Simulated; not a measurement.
# Te4Pt3: relaxation and set-up runs, part 2 of 3

The task: find the equilibrium structure of Te4Pt3, then run the references that a scan would need.

DFT PBE, scalar-relativistic, plane waves, PAW.

**3. Relaxing cell and atoms**

Contents of input.yaml:

```yaml
crystal:
  lattice:
    - [1.9940001493, 1.151236523, 11.79667]
    - [-1.9940001493, 1.151236523, 11.79667]
    - [0.0, -2.302473046, 11.79667]
  atoms:
    - { symbol: Te, position: [0.443, 0.443, 0.443] }
    - { symbol: Te, position: [0.557, 0.557, 0.557] }
    - { symbol: Te, position: [0.295, 0.295, 0.295] }
    - { symbol: Te, position: [0.705, 0.705, 0.705] }
    - { symbol: Pt, position: [0.0, 0.0, 0.0] }
    - { symbol: Pt, position: [0.146, 0.146, 0.146] }
    - { symbol: Pt, position: [0.854, 0.854, 0.854] }
basis:
  ecutwfc: 420
kpoints:
  mp_grid: { grid: [12, 12, 12] }
hamiltonian:
  xc: pbe
  pseudopotentials: { kind: paw, paw: { folder: soft_1 } }
scf:
  occupations: { method: gaussian, width: 0.1 }
output:
  forces: true
  stress: true
  eigenvalues: true
relax:
  adjacent_minimum: "off"
  f_tol: 0.005
  max_steps: 80
  cell: { stress_tol: 0.05 }
```

On the command line:

```console
$ dft run input.yaml --threads 4 --pin off --max-ram 8192MiB --backend cpu --events-out ev --progress --plain --runs-dir out
```

The log of the run:

```text
Warning: RAYON_NUM_THREADS=4 ignored (pool sized by the plan → 4); use --threads N
basis.fft_grid_basis auto: the FFT boxes are laid along the combinations [[1, 0, -1], [0, 1, -1], [0, 0, 1]] of the cell's own vectors, 3.988, 3.988 and 12.019 Å long. The dense box has 27×27×81 points. Along the cell's own vectors, as sized, it would have 81×81×81, 9.00 times as many. Of the 12 symmetry operations that the crystal satisfies within crystal.symmetry.tolerance (time reversal apart; of a slab, those that keep its plane) the dense box along the cell's own vectors carries 12, and the one as laid loses 8 of those. basis.fft_grid_basis: typed keeps the cell's own vectors: state it where this run's energies or levels are differenced outside the engine with another run's, or held beside a run that keeps those vectors.
Engine: dft, aarch64-unknown-linux-gnu
Pseudopotentials: kind: paw
Pseudopotential: Te, paw, valence charge 16, recommended cutoff 420 eV (normal), <dir>
Pseudopotential: Pt, paw, valence charge 18, recommended cutoff 420 eV (normal), <dir>
Functional definition: PBE
  parameter kappa = 0.804
  parameter beta = 0.06672455060314922
  exchange = pbe_x(kappa = kappa, mu = beta*pi^2/3)
  correlation = pbe_c(beta = beta)
Crystal: 7 atoms, lattice volume = 162.480 Å³
Basis set: ecut = 420 eV, 3183 PW (Γ), FFT grids on a1−a3, a2−a3, a3, exchange–correlation on 54×54×162 points (8 copies of the dense FFT grid, shifted against one another)
Bands: 71, of which v1, the nominal top of the filled ones, is band 59 counted from 1 (58 counted from 0)
Symmetry: 12 space group operations
Space group: R-3m (ITA 166), of the structure as read, at distance tolerance 5.5e-5 Å
k-points: 189 of 1728
Non-local potential: Te, projectors of the file, l = 0: 2, l = 1: 2, l = 2: 2, l = 3: 1
Non-local potential: Pt, projectors of the file, l = 0: 3, l = 1: 2, l = 2: 2, l = 3: 1
PAW form: soft (Blöchl's): semilocal exchange-correlation on the pseudo side does not see the compensation charge
PAW one-centre angular grid: Te, 590 points (default); XC on 64 Gauss nodes
PAW one-centre angular grid: Pt, 590 points (default); XC on 64 Gauss nodes
Initial density: superposition of atomic densities (chi_scale 0.1, normalization cell, long waves kept (reshape's long-wave potential 0.40 eV rms))
Initial wavefunctions: pseudopotential atomic-orbital guess
Functional: x = pbe(κ = 0.804, μ = 0.2195149727645171), c = pbe(β = 0.06672455060314922)
SCF iter   1: F=—  HF=-65499.266775 eV  |F-HF|=—  |Δ(HF+E_count)|=         —  Δρ=7.70e-2  dr2=1.70e1  ethr=3.10e-3  ⟨swp⟩=7.0  Hψ=53554  notcnv=0  defer=250
preconditioner: auto → Kerker (q_TF=auto, 2.587 Å⁻¹)  [metal: Δε(μ)=0.003 eV  Ē_g=8.520 eV  σ=0.100 eV  W_gap=0.02  n_scr=50 (ndim 8)  ℏωp=21.4 eV  f_vac=0.005  D(μ)=3.45/eV (n_scr^D=24)]
SCF iter   2: F=—  HF=-65497.410453 eV  |F-HF|=—  |Δ(HF+E_count)|=    1.86e0  Δρ=3.78e-2  dr2=5.25e0  ethr=3.10e-3  ⟨swp⟩=2.3  Hψ=19658  notcnv=0  defer=1022
SCF iter   3: F=—  HF=-65496.837987 eV  |F-HF|=—  |Δ(HF+E_count)|=   5.72e-1  Δρ=5.74e-3  dr2=4.90e-1  ethr=3.10e-3  ⟨swp⟩=2.0  Hψ=17165  notcnv=0  defer=1022
SCF iter   4: F=—  HF=-65496.811376 eV  |F-HF|=—  |Δ(HF+E_count)|=   2.66e-2  Δρ=1.62e-3  dr2=6.77e-2  ethr=4.15e-4  ⟨swp⟩=1.5  Hψ=15624  notcnv=0  defer=1000
SCF iter   5: F=—  HF=-65496.806460 eV  |F-HF|=—  |Δ(HF+E_count)|=   4.92e-3  Δρ=7.48e-4  dr2=1.16e-2  ethr=5.74e-5  ⟨swp⟩=1.1  Hψ=12383  notcnv=0  defer=1000
SCF iter   6: F=—  HF=-65496.805384 eV  |F-HF|=—  |Δ(HF+E_count)|=   1.08e-3  Δρ=3.31e-4  dr2=5.57e-4  ethr=9.86e-6  ⟨swp⟩=1.5  Hψ=12493  notcnv=0  defer=1000
SCF iter   7: F=—  HF=-65496.805368 eV  |F-HF|=—  |Δ(HF+E_count)|=   1.65e-5  Δρ=1.20e-4  dr2=3.39e-5  ethr=4.72e-7  ⟨swp⟩=2.1  Hψ=21162  notcnv=0  defer=1000
SCF iter   8: F=—  HF=-65496.805388 eV  |F-HF|=—  |Δ(HF+E_count)|=   2.06e-5  Δρ=3.68e-5  dr2=4.28e-6  ethr=2.87e-8  ⟨swp⟩=2.0  Hψ=18260  notcnv=0  defer=1013
SCF iter   9: F=—  HF=-65496.805390 eV  |F-HF|=—  |Δ(HF+E_count)|=   1.65e-6  Δρ=1.22e-5  dr2=3.73e-7  ethr=3.63e-9  ⟨swp⟩=2.0  Hψ=17444  notcnv=0  defer=1013
SCF iter  10: F=-65496.805390 eV  HF=-65496.805390 eV  |F-HF|=3.33e-9  |Δ(HF+E_count)|=   1.09e-7  Δρ=3.75e-6  dr2=3.05e-8  ethr=8.47e-11  ⟨swp⟩=13.7  Hψ=68271  notcnv=0
SCF 1 converged in 10 iterations: F = -65496.805390 eV  dr2 = 3.05e-8
relax step   1: F+E_penalty+E_count = -65496.80538996 eV  Δ(F+E_penalty+E_count) = +0.000e0 eV  max|allowed force component| = 3.998e-1 eV/Å  Δτ_max = 0.0000 Å  P = +3.733 GPa  Ω = 162.480 Å³  (10 SCF iters, dr2 threshold 1.00e-7 eV, accepted)
Crystal: 7 atoms, lattice volume = 178.451 Å³
Basis set: ecut = 420 eV, 3413 PW (Γ), FFT grids on a1−a3, a2−a3, a3, exchange–correlation on 54×54×162 points (8 copies of the dense FFT grid, shifted against one another)
Initial density: handed on by an earlier stage of this run
Initial wavefunctions: those handed on with the density
iter 1 solved again at ethr=1.29e-4 eV; its pass at ethr=3.10e-3 eV (dr2=1.52e-1 eV) is discarded
SCF iter   1: F=—  HF=-65496.857286 eV  |F-HF|=—  |Δ(HF+E_count)|=         —  Δρ=8.77e-3  dr2=1.50e-1  ethr=1.29e-4  ⟨swp⟩=2.2  Hψ=71304  notcnv=0
preconditioner: auto → LDOS  [metal: Δε(μ)=0.002 eV  Ē_g=8.448 eV  σ=0.100 eV  W_gap=0.01  n_scr=50 (ndim 8)  ℏωp=20.4 eV  f_vac=0.034  D(μ)=2.48/eV (n_scr^D=6)  β→1.0]
SCF iter   2: F=—  HF=-65496.860706 eV  |F-HF|=—  |Δ(HF+E_count)|=   3.42e-3  Δρ=5.96e-3  dr2=1.03e-1  ethr=1.27e-4  ⟨swp⟩=2.2  Hψ=20689  notcnv=0  defer=1
SCF iter   3: F=—  HF=-65496.842157 eV  |F-HF|=—  |Δ(HF+E_count)|=   1.85e-2  Δρ=1.76e-3  dr2=8.50e-3  ethr=8.69e-5  ⟨swp⟩=2.0  Hψ=19277  notcnv=0  defer=4
SCF iter   4: F=—  HF=-65496.840841 eV  |F-HF|=—  |Δ(HF+E_count)|=   1.32e-3  Δρ=3.32e-4  dr2=2.46e-4  ethr=7.20e-6  ⟨swp⟩=2.0  Hψ=20336  notcnv=0  defer=4
SCF iter   5: F=—  HF=-65496.840831 eV  |F-HF|=—  |Δ(HF+E_count)|=   9.83e-6  Δρ=8.07e-5  dr2=1.29e-5  ethr=2.08e-7  ⟨swp⟩=2.3  Hψ=19340  notcnv=0  defer=4
SCF iter   6: F=—  HF=-65496.840834 eV  |F-HF|=—  |Δ(HF+E_count)|=   2.92e-6  Δρ=2.43e-5  dr2=1.35e-6  ethr=1.09e-8  ⟨swp⟩=2.5  Hψ=20821  notcnv=0  defer=4
SCF iter   7: F=-65496.840834 eV  HF=-65496.840834 eV  |F-HF|=3.76e-8  |Δ(HF+E_count)|=   4.74e-7  Δρ=6.12e-6  dr2=5.60e-8  ethr=5.93e-10  ⟨swp⟩=9.7  Hψ=62876  notcnv=0
SCF 2 converged in 7 iterations: F = -65496.840834 eV  dr2 = 5.60e-8
relax step   2: F+E_penalty+E_count = -65496.84083426 eV  Δ(F+E_penalty+E_count) = -3.544e-2 eV  max|allowed force component| = 5.569e-1 eV/Å  Δτ_max = 0.1974 Å  P = -2.695 GPa  Ω = 178.451 Å³  energy of the carried Pulay correction = -4.753e-3 eV  (7 SCF iters, dr2 threshold 7.00e-7 eV, accepted)
Crystal: 7 atoms, lattice volume = 173.732 Å³
Basis set: ecut = 420 eV, 3389 PW (Γ), FFT grids on a1−a3, a2−a3, a3, exchange–correlation on 54×54×162 points (8 copies of the dense FFT grid, shifted against one another)
iter 1 solved again at ethr=1.65e-5 eV; its pass at ethr=3.10e-3 eV (dr2=1.95e-2 eV) is discarded
SCF iter   1: F=—  HF=-65496.941177 eV  |F-HF|=—  |Δ(HF+E_count)|=         —  Δρ=3.21e-3  dr2=1.96e-2  ethr=1.65e-5  ⟨swp⟩=2.0  Hψ=71381  notcnv=0
preconditioner: auto → LDOS  [metal: Δε(μ)=0.003 eV  Ē_g=8.556 eV  σ=0.100 eV  W_gap=0.02  n_scr=50 (ndim 8)  ℏωp=20.7 eV  f_vac=0.023  D(μ)=2.38/eV (n_scr^D=6)  β→1.0]
SCF iter   2: F=—  HF=-65496.941739 eV  |F-HF|=—  |Δ(HF+E_count)|=   5.62e-4  Δρ=2.28e-3  dr2=1.55e-2  ethr=1.65e-5  ⟨swp⟩=2.2  Hψ=20055  notcnv=0
SCF iter   3: F=—  HF=-65496.939094 eV  |F-HF|=—  |Δ(HF+E_count)|=   2.64e-3  Δρ=7.57e-4  dr2=1.55e-3  ethr=1.31e-5  ⟨swp⟩=2.0  Hψ=22316  notcnv=0
SCF iter   4: F=—  HF=-65496.938857 eV  |F-HF|=—  |Δ(HF+E_count)|=   2.37e-4  Δρ=1.39e-4  dr2=4.81e-5  ethr=1.31e-6  ⟨swp⟩=2.0  Hψ=22233  notcnv=0
SCF iter   5: F=—  HF=-65496.938846 eV  |F-HF|=—  |Δ(HF+E_count)|=   1.09e-5  Δρ=2.52e-5  dr2=1.13e-6  ethr=4.07e-8  ⟨swp⟩=2.0  Hψ=17025  notcnv=0
SCF iter   6: F=-65496.938846 eV  HF=-65496.938846 eV  |F-HF|=6.38e-8  |Δ(HF+E_count)|=   3.10e-7  Δρ=8.34e-6  dr2=1.66e-7  ethr=5.93e-10  ⟨swp⟩=7.9  Hψ=57203  notcnv=0
SCF 3 converged in 6 iterations: F = -65496.938846 eV  dr2 = 1.66e-7
relax step   3: F+E_penalty+E_count = -65496.93884622 eV  Δ(F+E_penalty+E_count) = -9.801e-2 eV  max|allowed force component| = 1.318e-1 eV/Å  Δτ_max = 0.0540 Å  P = -0.052 GPa  Ω = 173.732 Å³  energy of the carried Pulay correction = -3.395e-3 eV  (6 SCF iters, dr2 threshold 7.00e-7 eV, accepted)
[... 10 lines left out ...]
relax step   4: F+E_penalty+E_count = -65496.94259915 eV  Δ(F+E_penalty+E_count) = -3.753e-3 eV  max|allowed force component| = 1.431e-2 eV/Å  Δτ_max = 0.0174 Å  P = -0.029 GPa  Ω = 172.874 Å³  energy of the carried Pulay correction = -3.144e-3 eV  (5 SCF iters, dr2 threshold 7.00e-7 eV, accepted)
[... 9 lines left out ...]
relax step   5: F+E_penalty+E_count = -65496.94261962 eV  Δ(F+E_penalty+E_count) = -2.047e-5 eV  max|allowed force component| = 8.927e-3 eV/Å  Δτ_max = 0.0017 Å  P = +0.026 GPa  Ω = 172.853 Å³  energy of the carried Pulay correction = -3.138e-3 eV  (5 SCF iters, dr2 threshold 1.28e-8 eV, accepted)
[... 9 lines left out ...]
relax step   6: F+E_penalty+E_count = -65496.94263016 eV  Δ(F+E_penalty+E_count) = -1.054e-5 eV  max|allowed force component| = 1.644e-4 eV/Å  Δτ_max = 0.0010 Å  P = +0.000 GPa  Ω = 172.854 Å³  energy of the carried Pulay correction = -3.139e-3 eV  (5 SCF iters, dr2 threshold 4.98e-9 eV, accepted)
Basis set: ecut = 420 eV, 3371 PW (Γ), FFT grids on a1−a3, a2−a3, a3, exchange–correlation on 60×60×180 points (8 copies of the dense FFT grid, shifted against one another)
Initial wavefunctions: pseudopotential atomic-orbital guess (no wavefunctions were taken with the density)
iter 1 solved again at ethr=2.34e-7 eV; its pass at ethr=3.10e-3 eV (dr2=2.76e-4 eV) is discarded
SCF iter   1: F=—  HF=-65496.936747 eV  |F-HF|=—  |Δ(HF+E_count)|=         —  Δρ=6.87e-4  dr2=2.48e-5  ethr=2.34e-7  ⟨swp⟩=3.2  Hψ=86638  notcnv=0
SCF iter   2: F=—  HF=-65496.945384 eV  |F-HF|=—  |Δ(HF+E_count)|=   8.64e-3  Δρ=4.29e-5  dr2=8.30e-6  ethr=2.10e-8  ⟨swp⟩=2.0  Hψ=22311  notcnv=0
SCF iter   3: F=—  HF=-65496.945451 eV  |F-HF|=—  |Δ(HF+E_count)|=   6.67e-5  Δρ=2.81e-5  dr2=2.06e-6  ethr=7.03e-9  ⟨swp⟩=2.0  Hψ=22281  notcnv=0
SCF iter   4: F=—  HF=-65496.945454 eV  |F-HF|=—  |Δ(HF+E_count)|=   3.28e-6  Δρ=5.63e-6  dr2=5.72e-8  ethr=1.74e-9  ⟨swp⟩=2.0  Hψ=21513  notcnv=0
SCF iter   5: F=—  HF=-65496.945454 eV  |F-HF|=—  |Δ(HF+E_count)|=   2.03e-7  Δρ=2.41e-6  dr2=1.37e-8  ethr=4.85e-11  ⟨swp⟩=2.0  Hψ=22280  notcnv=0
SCF iter   6: F=—  HF=-65496.945454 eV  |F-HF|=—  |Δ(HF+E_count)|=   4.04e-9  Δρ=5.48e-7  dr2=7.86e-10  ethr=1.16e-11  ⟨swp⟩=2.0  Hψ=23042  notcnv=0
SCF iter   7: F=-65496.945454 eV  HF=-65496.945454 eV  |F-HF|=0.00e0  |Δ(HF+E_count)|=  2.18e-11  Δρ=1.59e-7  dr2=5.19e-11  ethr=1.00e-12  ⟨swp⟩=5.6  Hψ=61035  notcnv=0
SCF 7 converged in 7 iterations: F = -65496.945454 eV  dr2 = 5.19e-11
relax step   7: F+E_penalty+E_count = -65496.94545413 eV  Δ(F+E_penalty+E_count) = -2.824e-3 eV  max|allowed force component| = 4.100e-4 eV/Å  Δτ_max = 0.0000 Å  P = -0.012 GPa  Ω = 172.854 Å³  stress off target by 1.37e-2 GPa  SCF on the basis re-selected at this cell (its energy is not comparable with the rows above)  (7 SCF iters)
basis re-selected at this cell: Δ(F+E_penalty+E_count) = -2.824e-3 eV, ΔP = -0.012 GPa vs the last step (what re-selecting the basis moved, of the pressure what is left beyond the Pulay correction that the steps carried, after the strain that the cell walked since its last selection, with what the two solves' SCF thresholds leave and, on support functions, any second-order correction that the steps lacked; it is no measure of the basis error at this ecutwfc). The dense FFT grid was sized anew with the basis: this SCF ran on 30×30×90 points, the steps before it on 27×27×81, so part of this shift can come from that change (see relax.cell in the input reference). This SCF's stress stands 1.37e-2 GPa from its target on what of the cell is left free (relax.cell.stress_tol is 5.00e-2 GPa) and its largest allowed force component is 4.10e-4 eV/Å (relax.f_tol is 5.00e-3 eV/Å): within both
SCF converged after 7 iterations
Free energy (F): -65496.945454 eV
Harris-Foulkes:  -65496.945454 eV  (|F-HF|=0.00e0)
Internal energy: -65496.934064 eV  (E = F + TS)
E sigma→0 (E₀):  -65496.939759 eV
Entropy (-TS):   -0.011390 eV (-1.627 meV/atom)
Fermi energy:    13.125788 eV
--- Per-component energies (eV) ---
  E_band       = -1732.871840
  E_kinetic    = 2479.413807
  E_local      = -13685.326071  (includes V_loc(G=0)·N_el)
  E_nonlocal   = 871.075982
  E_hartree    = 6178.657127
  E_xc         = -1187.669546
  E_vxc        = -1222.899069  (∫ρ·V_xc dr)
  E_paw        = -47134.156982  (= ΣΔE_a)
  E_vpaw       = -2532.454662  (= ΣTr[D̂ρ^β])
  E_aug_tail   = 0.003647  (compensation charges beyond the density's cutoff)
  E_ewald      = -13018.932029
  E_smearing   = -0.011390  (= −TS)
  E_closure    = -0.000000  (closes the sum)
  Σ components = -65496.945454   (vs F -65496.945454, Δ=0.00e0)
--- Forces (eV/Å), atoms counted from 1 ---
  atom   1  Te     0.00000000     0.00000000     0.00041003
  atom   2  Te     0.00000000    -0.00000000    -0.00041003
  atom   3  Te     0.00000000    -0.00000000     0.00035840
  atom   4  Te     0.00000000     0.00000000    -0.00035840
  atom   5  Pt     0.00000000    -0.00000000     0.00000000
  atom   6  Pt     0.00000000     0.00000000    -0.00010888
  atom   7  Pt     0.00000000    -0.00000000     0.00010888
  max |Σ_I F_I| component: 8.13e-20 eV/Å
--- Stress (GPa, compression-positive) ---
       -0.011332      -0.000000       0.000000
       -0.000000      -0.011332       0.000000
        0.000000       0.000000      -0.013717
  P = ⅓ Tr σ = -0.0121 GPa (-0.121 kbar)
--- Band table (eV; the first three rows and the last of 189) ---
  k-point 0: bands = ["-85.8636", "-85.2464", "-85.2287", "-40.0378", "-40.0378", "-39.9611", "-39.5128", "-39.5128", "-39.3975", "-39.3975", "-39.3307", "-39.2463", "-24.1847", "-24.1847", "-24.1847", "-24.1847", "-24.1673", "-24.1673", "-24.1659", "-24.1659", "-24.1639", "-24.1639", "-24.1603", "-24.1603", "-24.1600", "-24.1600", "-24.1599", "-24.1597", "-24.1550", "-24.1545", "-24.1545", "-24.1524", "-0.1912", "0.5795", "0.8420", "2.1443", "6.7380", "7.8299", "7.8299", "7.9156", "7.9156", "8.4683", "8.4874", "8.4874", "8.5718", "9.6279", "9.6279", "10.2167", "10.2167", "11.0973", "11.2756", "11.2756", "11.4084", "11.4792", "12.6197", "12.6197", "13.8658", "13.8658", "14.1300", "15.0675", "15.0675", "15.2393", "15.3404", "15.3404", "16.7052", "17.7995", "18.0847", "18.6075", "19.0193", "19.0193", "19.5213"]
  k-point 1: bands = ["-85.8636", "-85.2462", "-85.2290", "-40.0380", "-40.0379", "-39.9611", "-39.5138", "-39.5127", "-39.4028", "-39.3967", "-39.3257", "-39.2465", "-24.1848", "-24.1847", "-24.1846", "-24.1845", "-24.1673", "-24.1672", "-24.1660", "-24.1658", "-24.1640", "-24.1637", "-24.1608", "-24.1603", "-24.1603", "-24.1599", "-24.1594", "-24.1594", "-24.1551", "-24.1545", "-24.1544", "-24.1523", "-0.1194", "0.6384", "0.8861", "2.1400", "6.8106", "7.7610", "7.8656", "7.9247", "7.9255", "8.3330", "8.5442", "8.5779", "8.6520", "9.5594", "9.5889", "10.0970", "10.1231", "10.9110", "11.2093", "11.2804", "11.5374", "11.5512", "12.4726", "12.5418", "13.1857", "13.8542", "14.1882", "14.5806", "14.6940", "15.2198", "15.5049", "15.5288", "17.1671", "17.9066", "18.2449", "18.4092", "19.0291", "19.1795", "19.6375"]
  k-point 2: bands = ["-85.8636", "-85.2454", "-85.2298", "-40.0386", "-40.0380", "-39.9611", "-39.5162", "-39.5120", "-39.4149", "-39.3945", "-39.3143", "-39.2473", "-24.1849", "-24.1848", "-24.1841", "-24.1841", "-24.1672", "-24.1669", "-24.1661", "-24.1654", "-24.1643", "-24.1632", "-24.1616", "-24.1607", "-24.1601", "-24.1597", "-24.1590", "-24.1585", "-24.1553", "-24.1543", "-24.1542", "-24.1519", "0.0891", "0.8064", "1.0109", "2.1260", "6.9975", "7.6289", "7.8323", "7.9549", "7.9746", "8.2105", "8.5817", "8.8270", "8.8489", "9.2887", "9.5039", "9.9037", "9.9391", "10.4439", "11.0893", "11.2355", "11.4843", "11.7089", "12.2100", "12.3060", "12.4898", "13.3351", "13.6627", "14.2898", "14.4040", "14.8083", "15.4813", "15.9225", "17.0406", "18.1154", "18.4072", "18.8892", "19.0985", "19.3124", "19.9347"]
  k-point 188: bands = ["-85.8636", "-85.2464", "-85.2287", "-40.0378", "-40.0378", "-39.9612", "-39.5129", "-39.5129", "-39.3975", "-39.3975", "-39.3307", "-39.2463", "-24.1848", "-24.1848", "-24.1846", "-24.1846", "-24.1674", "-24.1674", "-24.1658", "-24.1658", "-24.1640", "-24.1640", "-24.1604", "-24.1604", "-24.1600", "-24.1600", "-24.1599", "-24.1597", "-24.1550", "-24.1545", "-24.1545", "-24.1524", "-0.1337", "0.3102", "1.1947", "1.9694", "7.3773", "7.4188", "7.8336", "7.8336", "7.9105", "7.9105", "8.4893", "8.4893", "8.9133", "9.6272", "9.6272", "10.2180", "10.2180", "10.8707", "11.2720", "11.2720", "11.4550", "12.3848", "12.6071", "12.6071", "13.0599", "13.9971", "13.9971", "14.7004", "14.7004", "15.6266", "15.6266", "15.8740", "16.7489", "17.2623", "18.4566", "18.7518", "18.8735", "18.8735", "19.6149"]
--- Relaxed structure (6 steps of the walk, 6 accepted, 1 SCFs on fresh bases) ---
  F+E_penalty+E_count = -65496.94545413 eV   max|allowed force component| = 4.100e-4 eV/Å   (the final SCF, on the basis selected at the relaxed cell)
  cell:  # Å, volume = 172.8545 Å³
    - [2.0216807536353905, 1.1672179273268803, 12.208571339922202]
    - [-2.0216807536353905, 1.1672179273268803, 12.208571339922202]
    - [-5.888452487381955e-34, -2.3344358546537607, 12.208571339922202]
  atoms:
    - { symbol: Te, position: [0.446582986914221, 0.446582986914221, 0.446582986914221] }
    - { symbol: Te, position: [0.5534170130857788, 0.5534170130857788, 0.5534170130857788] }
    - { symbol: Te, position: [0.29560845190373924, 0.29560845190373924, 0.29560845190373924] }
    - { symbol: Te, position: [0.7043915480962605, 0.7043915480962605, 0.7043915480962605] }
    - { symbol: Pt, position: [-2.03071757915087e-19, -2.030717579150861e-19, -2.0307175791508601e-19] }
    - { symbol: Pt, position: [0.14659473899255468, 0.14659473899255468, 0.14659473899255468] }
    - { symbol: Pt, position: [0.8534052610074451, 0.8534052610074451, 0.8534052610074451] }
```


The steps of the relaxation:

```csv
step,E - E(step 1) (eV/cell),largest force component (eV/Å),pressure (GPa),volume (Å³)
1,0.0000,0.3998,3.73,162.48
2,-0.0354,0.5569,-2.70,178.45
3,-0.1335,0.1318,-0.05,173.73
4,-0.1372,0.0143,-0.03,172.87
5,-0.1372,0.0089,0.03,172.85
6,-0.1372,0.0002,0.00,172.85
7,-0.1401,0.0004,-0.01,172.85
```

Step 1 is the start. Step 7 repeats the geometry before it on a plane-wave basis chosen anew for that cell, so its energy need not be comparable with the rows above.

Lengths and angles in the start's conventional setting:

|  | before | after | change |
| --- | --- | --- | --- |
| a (Å) | 3.988 | 4.043 | +1.4 % |
| b (Å) | 3.988 | 4.043 | +1.4 % |
| c (Å) | 35.390 | 36.626 | +3.5 % |
| volume (Å³/atom) | 23.21 | 24.69 | +6.4 % |
| shortest distance (Å) | 2.637 | 2.635 | -0.1 % |
| space group (0.01 Å) | R-3m | R-3m | same |

Forces and stress were held to the start's 12 operations: a distortion of lower symmetry was not tested.

(Continued in part 3 of 3.)

Cost: 5 timed runs behind this (inputs of 7 to 8 atoms) needed 9.7 s to 6.6 min of wall time each (median 81 s), on 4 threads of Arm Neoverse N1. Of these: PBE single point (2 runs, 7 to 8 atoms), 9.7 to 81 s each; PBE cell relaxation (7 atoms), 6.6 min. Each time covers all that its run computed. The hosts were shared, so the times are rough. The program was a development build.
